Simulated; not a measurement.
**YRh2: guest atoms put in**

Aim: for YRh2, test it as a host for H.

Method: DFT PBE, scalar-relativistic, plane waves, PAW.

5 further runs of the same task are left out: 5 set aside as unsound or not needed.

**1. The structure to begin with**

It takes space group Fd-3m (No. 227, cubic). Conventional cell: a = 7.546 Å, b = 7.546 Å, c = 7.546 Å, α = 90.00°, β = 90.00°, γ = 90.00°. Around Y (site symmetry -43m) lie 12 Rh at 3.13 Å and 4 Y at 3.27 Å. Rh (site symmetry -3m) has 6 Rh at 2.67 Å as nearest neighbours.

Structure file:

```xyz
6
Lattice="0.0000 3.7731 3.7731 3.7731 0.0000 3.7731 3.7731 3.7731 0.0000" Properties=species:S:1:pos:R:3 pbc="T T T"
Y     0.0000    0.0000    0.0000
Y     1.8866    1.8866    1.8866
Rh    4.7164    4.7164    4.7164
Rh    4.7164    2.8299    2.8299
Rh    2.8299    2.8299    4.7164
Rh    2.8299    4.7164    2.8299
```

It is the result of an earlier relaxation at this level (volume 17.91 Å³/atom; gap on the mesh: none (metal)).

Its energy, with the smearing taken to zero, is -33313.3085 eV for the 6-atom cell on a 8×8×8 mesh; differences below count from it.

**2. Next: 1 H put on empty site 1 in one host cell**

The empty site lies 1.63 Å from the nearest host atom; the cell of 1 host cell is widened for the start only if the site is tight.

The cell holds 2 Y, 4 Rh, 1 H: a = 5.477 Å, b = 5.477 Å, c = 5.477 Å, α = 60.00°, β = 60.00°, γ = 60.00°.

**3. A first look at the start**

Input file input.yaml:

```yaml
crystal:
  lattice:
    - [0.0, 3.872653877, 3.872653877]
    - [3.872653877, 0.0, 3.872653877]
    - [3.872653877, 3.872653877, 0.0]
  atoms:
    - { symbol: "Y", position: [0.0, 0.0, 0.0] }
    - { symbol: "Y", position: [0.25, 0.25, 0.25] }
    - { symbol: Rh, position: [0.625, 0.625, 0.625] }
    - { symbol: Rh, position: [0.125, 0.625, 0.625] }
    - { symbol: Rh, position: [0.625, 0.625, 0.125] }
    - { symbol: Rh, position: [0.625, 0.125, 0.625] }
    - { symbol: H, position: [0.5, 0.5, 0.5] }
basis:
  ecutwfc: 420
kpoints:
  mp_grid: { grid: [4, 4, 4] }
hamiltonian:
  xc: pbe
scf:
  occupations: { method: gaussian, width: 0.1 }
output:
  forces: true
  stress: true
  eigenvalues: true
```

Launch:

```
> dft run input.yaml --threads 2 --pin off --max-ram 5120MiB --backend cpu --events-out ev --progress --plain --runs-dir out
```

What it wrote (excerpt; [...] marks lines left out):

```text
[...]
SCF converged after 6 iterations
Free energy (F): -33328.636049 eV
[...]
E sigma→0 (E₀):  -33328.619958 eV
Entropy (-TS):   -0.032180 eV (-4.597 meV/atom)
Fermi energy:    15.834564 eV
[...]
--- Forces (eV/Å), atoms counted from 1 ---
  atom   1  Y     -0.00000000     0.00000000     0.00000000
  atom   2  Y      0.00000000     0.00000000     0.00000000
  atom   3  Rh     1.13534192     1.13534192     1.13534192
  atom   4  Rh     1.13534192    -1.13534192    -1.13534192
  atom   5  Rh    -1.13534192    -1.13534192     1.13534192
  atom   6  Rh    -1.13534192     1.13534192    -1.13534192
  atom   7  H     -0.00000000     0.00000000     0.00000000
[...]
--- Stress (GPa, compression-positive) ---
       -2.322414      -0.000000       0.000000
       -0.000000      -2.322414      -0.000000
        0.000000      -0.000000      -2.322414
  P = ⅓ Tr σ = -2.3224 GPa (-23.224 kbar)
--- Band table (eV; the first three rows and the last of 8) ---
[...]
```

Run time: 1.6 s. Hardware: 2 threads of Arm Neoverse V2, shared host; peak memory 0.37 GiB.

The probe gives pressure -2.3 GPa, largest force 1.97 eV/Å, gap on this mesh none (metal). Stress or forces are large, so a loose relaxation on a coarse mesh comes first.

**4. Rough relaxation on the coarse mesh**

Changes to input.yaml since step 3:

```diff
@@ -25 +25,6 @@
   eigenvalues: true
+relax:
+  adjacent_minimum: "off"
+  f_tol: 0.0325
+  max_steps: 70
+  cell: { stress_tol: 0.24 }
```

Launch:

```
> dft run input.yaml --threads 2 --pin off --max-ram 5120MiB --backend cpu --events-out ev --progress --plain --runs-dir out
```

What it wrote (excerpt; [...] marks lines left out):

```text
Warning: RAYON_NUM_THREADS=2 ignored (pool sized by the plan → 2); use --threads N
[...]
Pseudopotentials: kind: paw
Pseudopotential: Y, paw, valence charge 11, recommended cutoff 420 eV (normal), Y.paw
Pseudopotential: Rh, paw, valence charge 17, recommended cutoff 420 eV (normal), Rh.paw
Pseudopotential: H, paw, valence charge 1, recommended cutoff 420 eV (normal), H.paw
Functional definition: PBE
[...]
Crystal: 7 atoms, lattice volume = 116.160 Å³
[...]
relax step   4: F+E_penalty+E_count = -33328.92714365 eV  Δ(F+E_penalty+E_count) = -3.542e-2 eV  max|allowed force component| = 3.136e-2 eV/Å  Δτ_max = 0.0058 Å  P = -0.264 GPa  Ω = 113.920 Å³  energy of the carried Pulay correction = +1.021e-3 eV  (6 SCF iters, dr2 threshold 7.00e-7 eV, accepted)
[...]
SCF iter   6: F=-33328.927561 eV  HF=-33328.927561 eV  |F-HF|=1.38e-10  |Δ(HF+E_count)|=  5.46e-10  Δρ=5.85e-7  dr2=3.64e-10  ethr=8.41e-12  ⟨swp⟩=1.6  Hψ=1141  notcnv=0
[...]
```

**5. The log goes on: 1 H put on empty site 1 of 1 host cells, relaxed**

The log, continued (excerpt; [...] marks lines left out):

```text
relax step   5: F+E_penalty+E_count = -33328.92756131 eV  Δ(F+E_penalty+E_count) = -4.177e-4 eV  max|allowed force component| = 3.630e-3 eV/Å  Δτ_max = 0.0014 Å  P = -0.001 GPa  Ω = 113.727 Å³  energy of the carried Pulay correction = +1.110e-3 eV  (6 SCF iters, dr2 threshold 1.74e-7 eV, accepted)
[...]
    - { symbol: Rh, position: [0.6299468366915685, 0.6299468366915685, 0.6299468366915685] }
    - { symbol: Rh, position: [0.11015948992529434, 0.6299468366915685, 0.6299468366915685] }
    - { symbol: Rh, position: [0.6299468366915685, 0.6299468366915685, 0.11015948992529434] }
    - { symbol: Rh, position: [0.6299468366915685, 0.11015948992529434, 0.6299468366915685] }
    - { symbol: H, position: [0.49999999999999994, 0.49999999999999994, 0.49999999999999994] }
```

It took 12 s on 2 threads of Arm Neoverse V2, shared host; peak memory 0.4 GiB.

The steps of the relaxation:

| step | energy from step 1 (eV/cell) | largest force component (eV/Å) | pressure (GPa) | volume (Å³) |
| --- | --- | --- | --- | --- |
| 1 | 0.0000 | 1.1353 | -2.32 | 116.16 |
| 2 | -0.0645 | 0.7427 | 9.48 | 107.89 |
| 3 | -0.2557 | 0.0408 | -3.54 | 116.72 |
| 4 | -0.2911 | 0.0314 | -0.26 | 113.92 |
| 5 | -0.2915 | 0.0036 | 0.00 | 113.73 |
| 6 | -0.2902 | 0.0034 | 0.00 | 113.73 |

Step 1 is the start. Step 6 repeats the geometry before on a plane-wave basis chosen anew for that cell, so the energy can jump there without any move; the table keeps such jumps.

| input's cell | before | after | change |
| --- | --- | --- | --- |
| a (Å) | 5.477 | 5.438 | -0.7 % |
| b (Å) | 5.477 | 5.438 | -0.7 % |
| c (Å) | 5.477 | 5.438 | -0.7 % |
| volume (Å³/atom) | 16.59 | 16.25 | -2.1 % |

The largest move, 0.07 Å, apart from the change of the cell, is shared by several atoms, Rh4 among them.

**6. Full relaxation**

Input file input.yaml:

```yaml
crystal:
  lattice:
    - [0.0, 3.8454213879, 3.8454213879]
    - [3.8454213879, 0.0, 3.8454213879]
    - [3.8454213879, 3.8454213879, 0.0]
  atoms:
    - { symbol: "Y", position: [0.0, 0.0, 0.0] }
    - { symbol: "Y", position: [0.25, 0.25, 0.25] }
    - { symbol: Rh, position: [0.6299468367, 0.6299468367, 0.6299468367] }
    - { symbol: Rh, position: [0.1101594899, 0.6299468367, 0.6299468367] }
    - { symbol: Rh, position: [0.6299468367, 0.6299468367, 0.1101594899] }
    - { symbol: Rh, position: [0.6299468367, 0.1101594899, 0.6299468367] }
    - { symbol: H, position: [0.5, 0.5, 0.5] }
basis:
  ecutwfc: 420
kpoints:
  mp_grid: { grid: [8, 8, 8] }
hamiltonian:
  xc: pbe
scf:
  occupations: { method: gaussian, width: 0.1 }
output:
  forces: true
  stress: true
  eigenvalues: true
relax:
  adjacent_minimum: "off"
  f_tol: 0.025
  max_steps: 70
  cell: { stress_tol: 0.12 }
```

Launch:

```
> dft run input.yaml --threads 2 --pin off --max-ram 5120MiB --backend cpu --events-out ev --progress --plain --runs-dir out
```

What it wrote (excerpt; [...] marks lines left out):

```text
Warning: RAYON_NUM_THREADS=2 ignored (pool sized by the plan → 2); use --threads N
[...]
[... 5 set-up lines as earlier in the session ...]
[...]
Crystal: 7 atoms, lattice volume = 113.727 Å³
[...]
  atoms:
    - { symbol: Y, position: [0.0, 0.0, 0.0] }
    - { symbol: Y, position: [0.25000000000000006, 0.25000000000000006, 0.25000000000000006] }
    - { symbol: Rh, position: [0.6299468367, 0.6299468367, 0.6299468367] }
    - { symbol: Rh, position: [0.11015948990000002, 0.6299468367, 0.6299468367000001] }
    - { symbol: Rh, position: [0.6299468367, 0.6299468367, 0.11015948990000002] }
    - { symbol: Rh, position: [0.6299468367, 0.11015948990000002, 0.6299468367000001] }
    - { symbol: H, position: [0.5000000000000001, 0.5000000000000001, 0.5000000000000001] }
```

It took 15 s on 2 threads of Arm Neoverse V2, shared host; peak memory 0.46 GiB.

Step by step:

| step | energy from step 1 (eV/cell) | largest force component (eV/Å) | pressure (GPa) | volume (Å³) |
| --- | --- | --- | --- | --- |
| 1 | 0.0000 | 0.0035 | -0.07 | 113.73 |
| 2 | 0.0000 | 0.0035 | -0.07 | 113.73 |

Step 1 is the start. Step 2 repeats the geometry before on a plane-wave basis chosen anew for that cell, so the energy can jump there without any move; the table keeps such jumps.

| input's cell | before | after | change |
| --- | --- | --- | --- |
| a (Å) | 5.438 | 5.438 | -0.0 % |
| b (Å) | 5.438 | 5.438 | -0.0 % |
| c (Å) | 5.438 | 5.438 | -0.0 % |
| volume (Å³/atom) | 16.25 | 16.25 | -0.0 % |

**7. Next: 1 H put on empty site 2 in one host cell**

The empty site lies 1.63 Å from the nearest host atom; the cell of 1 host cell is widened for the start only if the site is tight.

The cell holds 2 Y, 4 Rh, 1 H: a = 5.477 Å, b = 5.477 Å, c = 5.477 Å, α = 60.00°, β = 60.00°, γ = 60.00°.

**8. Probe: one point at the start**

Input file input.yaml:

```yaml
crystal:
  lattice:
    - [0.0, 3.872653877, 3.872653877]
    - [3.872653877, 0.0, 3.872653877]
    - [3.872653877, 3.872653877, 0.0]
  atoms:
    - { symbol: "Y", position: [0.0, 0.0, 0.0] }
    - { symbol: "Y", position: [0.25, 0.25, 0.25] }
    - { symbol: Rh, position: [0.625, 0.625, 0.625] }
    - { symbol: Rh, position: [0.125, 0.625, 0.625] }
    - { symbol: Rh, position: [0.625, 0.625, 0.125] }
    - { symbol: Rh, position: [0.625, 0.125, 0.625] }
    - { symbol: H, position: [0.5, 0.8333333333, 0.8333333333] }
basis:
  ecutwfc: 420
kpoints:
  mp_grid: { grid: [4, 4, 4] }
hamiltonian:
  xc: pbe
scf:
  occupations: { method: gaussian, width: 0.1 }
output:
  forces: true
  stress: true
  eigenvalues: true
```

Launch:

```
> dft run input.yaml --threads 2 --pin off --max-ram 5120MiB --backend cpu --events-out ev --progress --plain --runs-dir out
```

What it wrote (excerpt; [...] marks lines left out):

```text
Warning: RAYON_NUM_THREADS=2 ignored (pool sized by the plan → 2); use --threads N
[...]
[... 5 set-up lines as earlier in the session ...]
[...]
Crystal: 7 atoms, lattice volume = 116.160 Å³
[...]
  atom   4  Rh    -0.07056027     0.07056027     0.07056027
  atom   5  Rh     0.46531542     1.54227911    -0.46531542
  atom   6  Rh     0.46531542    -0.46531542     1.54227911
  atom   7  H      0.39531215    -0.39531215    -0.39531215
[...]
--- Stress (GPa, compression-positive) ---
       -4.096774       0.538416       0.538416
        0.538416      -4.096774      -0.538416
        0.538416      -0.538416      -4.096774
  P = ⅓ Tr σ = -4.0968 GPa (-40.968 kbar)
--- Band table (eV; the first three rows and the last of 13) ---
[...]
```

It took 2.8 s on 2 threads of Arm Neoverse V2, shared host; peak memory 0.39 GiB.

The probe gives pressure -4.1 GPa, largest force 1.68 eV/Å, gap on this mesh none (metal). With stress or forces this large, a rough relaxation on a coarse mesh goes ahead of the careful one.

**9. A loose first relaxation**

Changes to input.yaml since step 8:

```diff
@@ -25 +25,6 @@
   eigenvalues: true
+relax:
+  adjacent_minimum: "off"
+  f_tol: 0.0325
+  max_steps: 70
+  cell: { stress_tol: 0.24 }
```

Launch:

```
> dft run input.yaml --threads 2 --pin off --max-ram 5120MiB --backend cpu --events-out ev --progress --plain --runs-dir out
```

What it wrote (excerpt; [...] marks lines left out):

```text
Warning: RAYON_NUM_THREADS=2 ignored (pool sized by the plan → 2); use --threads N
[...]
[... 5 set-up lines as earlier in the session ...]
[...]
Crystal: 7 atoms, lattice volume = 116.160 Å³
[...]
relax step   5: F+E_penalty+E_count = -33329.12627833 eV  Δ(F+E_penalty+E_count) = -1.040e-3 eV  max|allowed force component| = 3.857e-2 eV/Å  Δτ_max = 0.0144 Å  P = +0.032 GPa  Ω = 111.714 Å³  energy of the carried Pulay correction = +1.995e-3 eV  (6 SCF iters, dr2 threshold 6.27e-7 eV, accepted)
```

(Part 1 of 3 ends here.)
